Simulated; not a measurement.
# C2H6GeN (doublet): relaxing a cheap start

Aim: relax a generated start of C2H6GeN (doublet) and see which bonds hold.

Program: an electronic-structure code, Gaussian basis. Level of theory: UKS PBE0/def2-SVP. These are calculated values, not measurements.

## Step 1: Starting geometry

10 atoms, charge 0, spin multiplicity 2.

Atoms are counted from 1 here; the program's logs count them from 0.

Bond lengths: N1–Ge2 1.866 Å, N1–C3 1.449 Å, Ge2–H5 1.495 Å, Ge2–H6 1.589 Å, Ge2–H7 1.569 Å, C3–C4 1.335 Å, C3–H8 1.110 Å, C4–H9 1.060 Å, C4–H10 1.112 Å. Angles: Ge2–N1–C3 122.5°, N1–Ge2–H5 111.2°, N1–Ge2–H6 108.8°, N1–Ge2–H7 108.6°, H5–Ge2–H6 112.2°, H5–Ge2–H7 109.2°, H6–Ge2–H7 106.8°, N1–C3–C4 123.6°, N1–C3–H8 116.4°, C4–C3–H8 118.9°, C3–C4–H9 120.9°, C3–C4–H10 117.8°, H9–C4–H10 121.2°.

The start is a generated structure. Sticks and bond lists go by distance. No spin-orbit coupling is included. 

## Step 2: Relaxation

in.yaml

```yaml
crystal:
  periodic: [false, false, false]
  atoms:
    - {symbol: N, position_ang: [-0.138200, 0.126300, 0.455900]}
    - {symbol: Ge, position_ang: [0.381600, -1.621800, 0.061100]}
    - {symbol: C, position_ang: [-0.147000, 1.179900, -0.539200]}
    - {symbol: C, position_ang: [0.084100, 0.972600, -1.837900]}
    - {symbol: H, position_ang: [-0.507900, -2.229200, -0.976200]}
    - {symbol: H, position_ang: [0.397800, -2.466300, 1.407100]}
    - {symbol: H, position_ang: [1.856200, -1.595800, -0.475200]}
    - {symbol: H, position_ang: [-0.557500, 2.160000, -0.216800]}
    - {symbol: H, position_ang: [0.434300, 0.034000, -2.185800]}
    - {symbol: H, position_ang: [-0.052700, 1.829800, -2.533100]}
basis:
  gaussian: {orbitals: def2-SVP}
magnetization: {spin_polarized: true, initial_magnetization: 1}
hamiltonian: {xc: pbe0}
relax: {f_tol: 0.01, max_steps: 150}
```

On the command line:

```bash
$ dft run in.yaml --threads 1 --pin off --events-out ev --progress --plain --max-ram 16896MiB --backend cuda --devices 0, --max-vram 18GiB
```

Output:

```text
Functional definition: PBE0
  name "PBE0"
  cite "Adamo & Barone, J. Chem. Phys. 110, 6158 (1999) doi:10.1063/1.478522"
  cite "Perdew, Burke & Ernzerhof, Phys. Rev. Lett. 77, 3865 (1996) doi:10.1103/PhysRevLett.77.3865"
  parent pbe
  parameter a = 0.25
  parameter kappa = 0.804
  parameter beta = 0.06672455060314922
  exchange = (1 - a)*pbe_x(kappa = kappa, mu = beta*pi^2/3) + a*exact_x
  correlation = pbe_c(beta = beta)
1168 factors; integrals over basis functions are off by at most 3.7e-4 eV
mean field evaluation 1: about -60151.9230 eV, gradient 2.9e1 eV
mean field evaluation 2: about -60149.8188 eV, gradient 3.6e1 eV
mean field evaluation 4: about -60155.9694 eV, gradient 3.1e0 eV
mean field evaluation 8: about -60156.0552 eV, gradient 3.8e-1 eV
mean field evaluation 16: about -60156.0570 eV, gradient 1.9e-3 eV
mean field -60156.05698290 eV, -2210.6943188816 hartree, gradient 2.9e-5 eV, S^2 0.789262; 2 other end points of the search recorded, 0 dependent functions left out
the calculation of the forces begins
reference -60156.05701051 eV, -2210.6943198962 hartree; 29, 28 occupied and 75, 76 virtual orbitals, 1168 factors
relax step   1: F+E_penalty+E_count = -60156.05698290 eV  Δ(F+E_penalty+E_count) = +0.000e0 eV  max|allowed force component| = 3.629e0 eV/Å  Δτ_max = 0.0000 Å  (57 SCF iters, accepted)
these checks for a lower state are left out or cut short: starts, cluster_reference, orbital_swaps, neighbouring_geometries, increment
1168 factors; integrals over basis functions are off by at most 3.8e-4 eV
mean field evaluation 32: about -60155.7412 eV, gradient 8.8e0 eV
mean field -60156.27723906 eV, -2210.7024131463 hartree, gradient 2.6e-5 eV, S^2 0.796374; 0 other end points of the search recorded, 0 dependent functions left out
the calculation of the forces begins
reference -60156.27726659 eV, -2210.7024141580 hartree; 29, 28 occupied and 75, 76 virtual orbitals, 1168 factors
relax step   2: F+E_penalty+E_count = -60156.27723906 eV  Δ(F+E_penalty+E_count) = -2.203e-1 eV  max|allowed force component| = 3.108e0 eV/Å  Δτ_max = 0.1911 Å  (43 SCF iters, accepted)
these checks for a lower state are left out or cut short: starts, cluster_reference, orbital_swaps, neighbouring_geometries, increment
1168 factors; integrals over basis functions are off by at most 3.9e-4 eV
mean field -60156.47036813 eV, -2210.7095105088 hartree, gradient 2.6e-5 eV, S^2 0.779786; 0 other end points of the search recorded, 0 dependent functions left out
the calculation of the forces begins
reference -60156.47039504 eV, -2210.7095114975 hartree; 29, 28 occupied and 75, 76 virtual orbitals, 1168 factors
relax step   3: F+E_penalty+E_count = -60156.47036813 eV  Δ(F+E_penalty+E_count) = -1.931e-1 eV  max|allowed force component| = 2.065e0 eV/Å  Δτ_max = 0.1332 Å  (43 SCF iters, accepted)
these checks for a lower state are left out or cut short: starts, cluster_reference, orbital_swaps, neighbouring_geometries, increment
1168 factors; integrals over basis functions are off by at most 4.2e-4 eV
mean field -60156.56373892 eV, -2210.7129418217 hartree, gradient 1.7e-5 eV, S^2 0.785897; 0 other end points of the search recorded, 0 dependent functions left out
the calculation of the forces begins
reference -60156.56376639 eV, -2210.7129428313 hartree; 29, 28 occupied and 75, 76 virtual orbitals, 1168 factors
relax step   4: F+E_penalty+E_count = -60156.56373892 eV  Δ(F+E_penalty+E_count) = -9.337e-2 eV  max|allowed force component| = 7.687e-1 eV/Å  Δτ_max = 0.1233 Å  (38 SCF iters, accepted)
these checks for a lower state are left out or cut short: starts, cluster_reference, orbital_swaps, neighbouring_geometries, increment
1168 factors; integrals over basis functions are off by at most 4.1e-4 eV
mean field -60156.57722780 eV, -2210.7134375291 hartree, gradient 2.2e-5 eV, S^2 0.785699; 0 other end points of the search recorded, 0 dependent functions left out
the calculation of the forces begins
reference -60156.57725527 eV, -2210.7134385385 hartree; 29, 28 occupied and 75, 76 virtual orbitals, 1168 factors
relax step   5: F+E_penalty+E_count = -60156.57722780 eV  Δ(F+E_penalty+E_count) = -1.349e-2 eV  max|allowed force component| = 1.010e-1 eV/Å  Δτ_max = 0.0324 Å  (39 SCF iters, accepted)
these checks for a lower state are left out or cut short: starts, cluster_reference, orbital_swaps, neighbouring_geometries, increment
1168 factors; integrals over basis functions are off by at most 4.1e-4 eV
mean field evaluation 64: about -60156.5503 eV, gradient 2.1e-3 eV
mean field -60156.57908410 eV, -2210.7135057468 hartree, gradient 2.0e-5 eV, S^2 0.785987; 0 other end points of the search recorded, 0 dependent functions left out
the calculation of the forces begins
reference -60156.57911151 eV, -2210.7135067543 hartree; 29, 28 occupied and 75, 76 virtual orbitals, 1168 factors
relax step   6: F+E_penalty+E_count = -60156.57908410 eV  Δ(F+E_penalty+E_count) = -1.856e-3 eV  max|allowed force component| = 4.659e-2 eV/Å  Δτ_max = 0.0212 Å  (39 SCF iters, accepted)
these checks for a lower state are left out or cut short: starts, cluster_reference, orbital_swaps, neighbouring_geometries, increment
1168 factors; integrals over basis functions are off by at most 4.0e-4 eV
mean field -60156.57960102 eV, -2210.7135247431 hartree, gradient 2.4e-5 eV, S^2 0.785886; 0 other end points of the search recorded, 0 dependent functions left out
the calculation of the forces begins
reference -60156.57962841 eV, -2210.7135257499 hartree; 29, 28 occupied and 75, 76 virtual orbitals, 1168 factors
relax step   7: F+E_penalty+E_count = -60156.57960102 eV  Δ(F+E_penalty+E_count) = -5.169e-4 eV  max|allowed force component| = 1.901e-2 eV/Å  Δτ_max = 0.0211 Å  (31 SCF iters, accepted)
these checks for a lower state are left out or cut short: starts, cluster_reference, orbital_swaps, neighbouring_geometries, increment
1168 factors; integrals over basis functions are off by at most 4.0e-4 eV
mean field -60156.57918285 eV, -2210.7135093759 hartree, gradient 1.7e-5 eV, S^2 0.785961; 0 other end points of the search recorded, 0 dependent functions left out
the calculation of the forces begins
reference -60156.57921023 eV, -2210.7135103819 hartree; 29, 28 occupied and 75, 76 virtual orbitals, 1168 factors
relax step   8: F+E_penalty+E_count = -60156.57918285 eV  Δ(F+E_penalty+E_count) = +4.182e-4 eV  max|allowed force component| = 9.044e-2 eV/Å  Δτ_max = 0.0049 Å  (33 SCF iters, rejected (line search))
these checks for a lower state are left out or cut short: starts, cluster_reference, orbital_swaps, neighbouring_geometries, increment
1168 factors; integrals over basis functions are off by at most 4.0e-4 eV
mean field -60156.57962427 eV, -2210.7135255977 hartree, gradient 3.5e-5 eV, S^2 0.785935; 0 other end points of the search recorded, 0 dependent functions left out
the calculation of the forces begins
reference -60156.57965166 eV, -2210.7135266043 hartree; 29, 28 occupied and 75, 76 virtual orbitals, 1168 factors
relax step   9: F+E_penalty+E_count = -60156.57962427 eV  Δ(F+E_penalty+E_count) = -2.325e-5 eV  max|allowed force component| = 1.854e-3 eV/Å  Δτ_max = 0.0012 Å  (27 SCF iters, accepted)
1168 factors; integrals over basis functions are off by at most 4.0e-4 eV
mean field evaluation 96: about -60156.5796 eV, gradient 3.7e-2 eV
mean field -60156.57962427 eV, -2210.7135255977 hartree, gradient 3.5e-5 eV, S^2 0.785935; 3 other end points of the search recorded, 0 dependent functions left out
the calculation of the forces begins
reference -60156.57965166 eV, -2210.7135266043 hartree; 29, 28 occupied and 75, 76 virtual orbitals, 1168 factors
Total energy: -60156.57965166 eV, -2210.7135266043 hartree
Atom 0 at    -0.124182     0.149913     0.421478 Å, force     0.000458    -0.000607    -0.001320 eV/Å
Atom 1 at     0.419748    -1.594346     0.068641 Å, force    -0.000349     0.001854    -0.000127 eV/Å
Atom 2 at    -0.202275     1.083669    -0.488354 Å, force    -0.000634    -0.000102     0.001350 eV/Å
Atom 3 at     0.089220     0.990429    -1.859850 Å, force     0.000159    -0.001328     0.001759 eV/Å
Atom 4 at    -0.524243    -2.271464    -0.948992 Å, force     0.000079    -0.000190    -0.000048 eV/Å
Atom 5 at     0.358739    -2.336373     1.409013 Å, force    -0.000163     0.000044     0.000149 eV/Å
Atom 6 at     1.863077    -1.620826    -0.480134 Å, force     0.000140    -0.000200    -0.000162 eV/Å
Atom 7 at    -0.541108     2.076531    -0.136982 Å, force     0.000313    -0.000371    -0.000095 eV/Å
Atom 8 at     0.431881     0.053573    -2.310057 Å, force     0.000103    -0.000344    -0.000116 eV/Å
Atom 9 at    -0.020156     1.858394    -2.514864 Å, force    -0.000106     0.001245    -0.001390 eV/Å
Dipole moment:     0.062880     0.056623    -0.403854 e Å
```

It took 15 s on 1 × NVIDIA H100 80GB HBM3 with 1 thread of AMD EPYC 7R13 (Zen 3), shared host; peak host memory 0.84 GiB.

Energy and force along the way:

| step | energy from step 1 (eV) | largest force component (eV/Å) |
| --- | --- | --- |
| 1 | 0.0000 | 3.6291 |
| 2 | -0.2203 | 3.1083 |
| 3 | -0.4134 | 2.0649 |
| 4 | -0.5068 | 0.7687 |
| 5 | -0.5202 | 0.1010 |
| 6 | -0.5221 | 0.0466 |
| 7 | -0.5226 | 0.0190 |
| 8 | -0.5222 | 0.0904 |
| 9 | -0.5226 | 0.0019 |

Bonds that changed most:

| bond | before (Å) | after (Å) | change (Å) |
| --- | --- | --- | --- |
| N1–C3 | 1.449 | 1.306 | -0.143 |
| C3–C4 | 1.335 | 1.405 | +0.070 |
| Ge2–H6 | 1.589 | 1.533 | -0.056 |
| Ge2–H5 | 1.495 | 1.544 | +0.049 |
| C4–H9 | 1.060 | 1.094 | +0.034 |
| Ge2–H7 | 1.569 | 1.544 | -0.025 |
| C4–H10 | 1.112 | 1.093 | -0.019 |
| N1–Ge2 | 1.866 | 1.861 | -0.005 |

Mulliken charges at the end point, from the report:

| atom | value (e) |
| --- | --- |
| N1 | -0.34 |
| Ge2 | 0.39 |
| C3 | 0.02 |
| C4 | -0.07 |
| H5 | -0.07 |
| H6 | -0.05 |
| H7 | -0.07 |
| H8 | 0.04 |
| H9 | 0.08 |
| H10 | 0.07 |

At the end: Bond lengths: N1–Ge2 1.861 Å, N1–C3 1.306 Å, Ge2–H5 1.544 Å, Ge2–H6 1.533 Å, Ge2–H7 1.544 Å, C3–C4 1.405 Å, C3–H8 1.106 Å, C4–H9 1.094 Å, C4–H10 1.093 Å. Angles: Ge2–N1–C3 123.7°, N1–Ge2–H5 110.9°, N1–Ge2–H6 106.0°, N1–Ge2–H7 110.9°, H5–Ge2–H6 109.8°, H5–Ge2–H7 109.2°, H6–Ge2–H7 109.8°, N1–C3–C4 128.3°, N1–C3–H8 116.0°, C4–C3–H8 115.7°, C3–C4–H9 121.5°, C3–C4–H10 120.8°, H9–C4–H10 117.7°.

## Step 3: Outcome

| quantity | value |
| --- | --- |
| steps | 9 |
| energy gained | 0.523 eV |
| shift from the start (rms) | 0.086 Å |
| total energy | -60156.5797 eV |
| dipole moment | 1.98 D |
| ⟨S²⟩ | 0.786 |

**Reading.** The bonds of the start are those of the end. N1–C3 went from 1.449 to 1.306 Å. No vibrations were run, so this is a stationary point, not a proven minimum, and this spin need not be the ground state's.
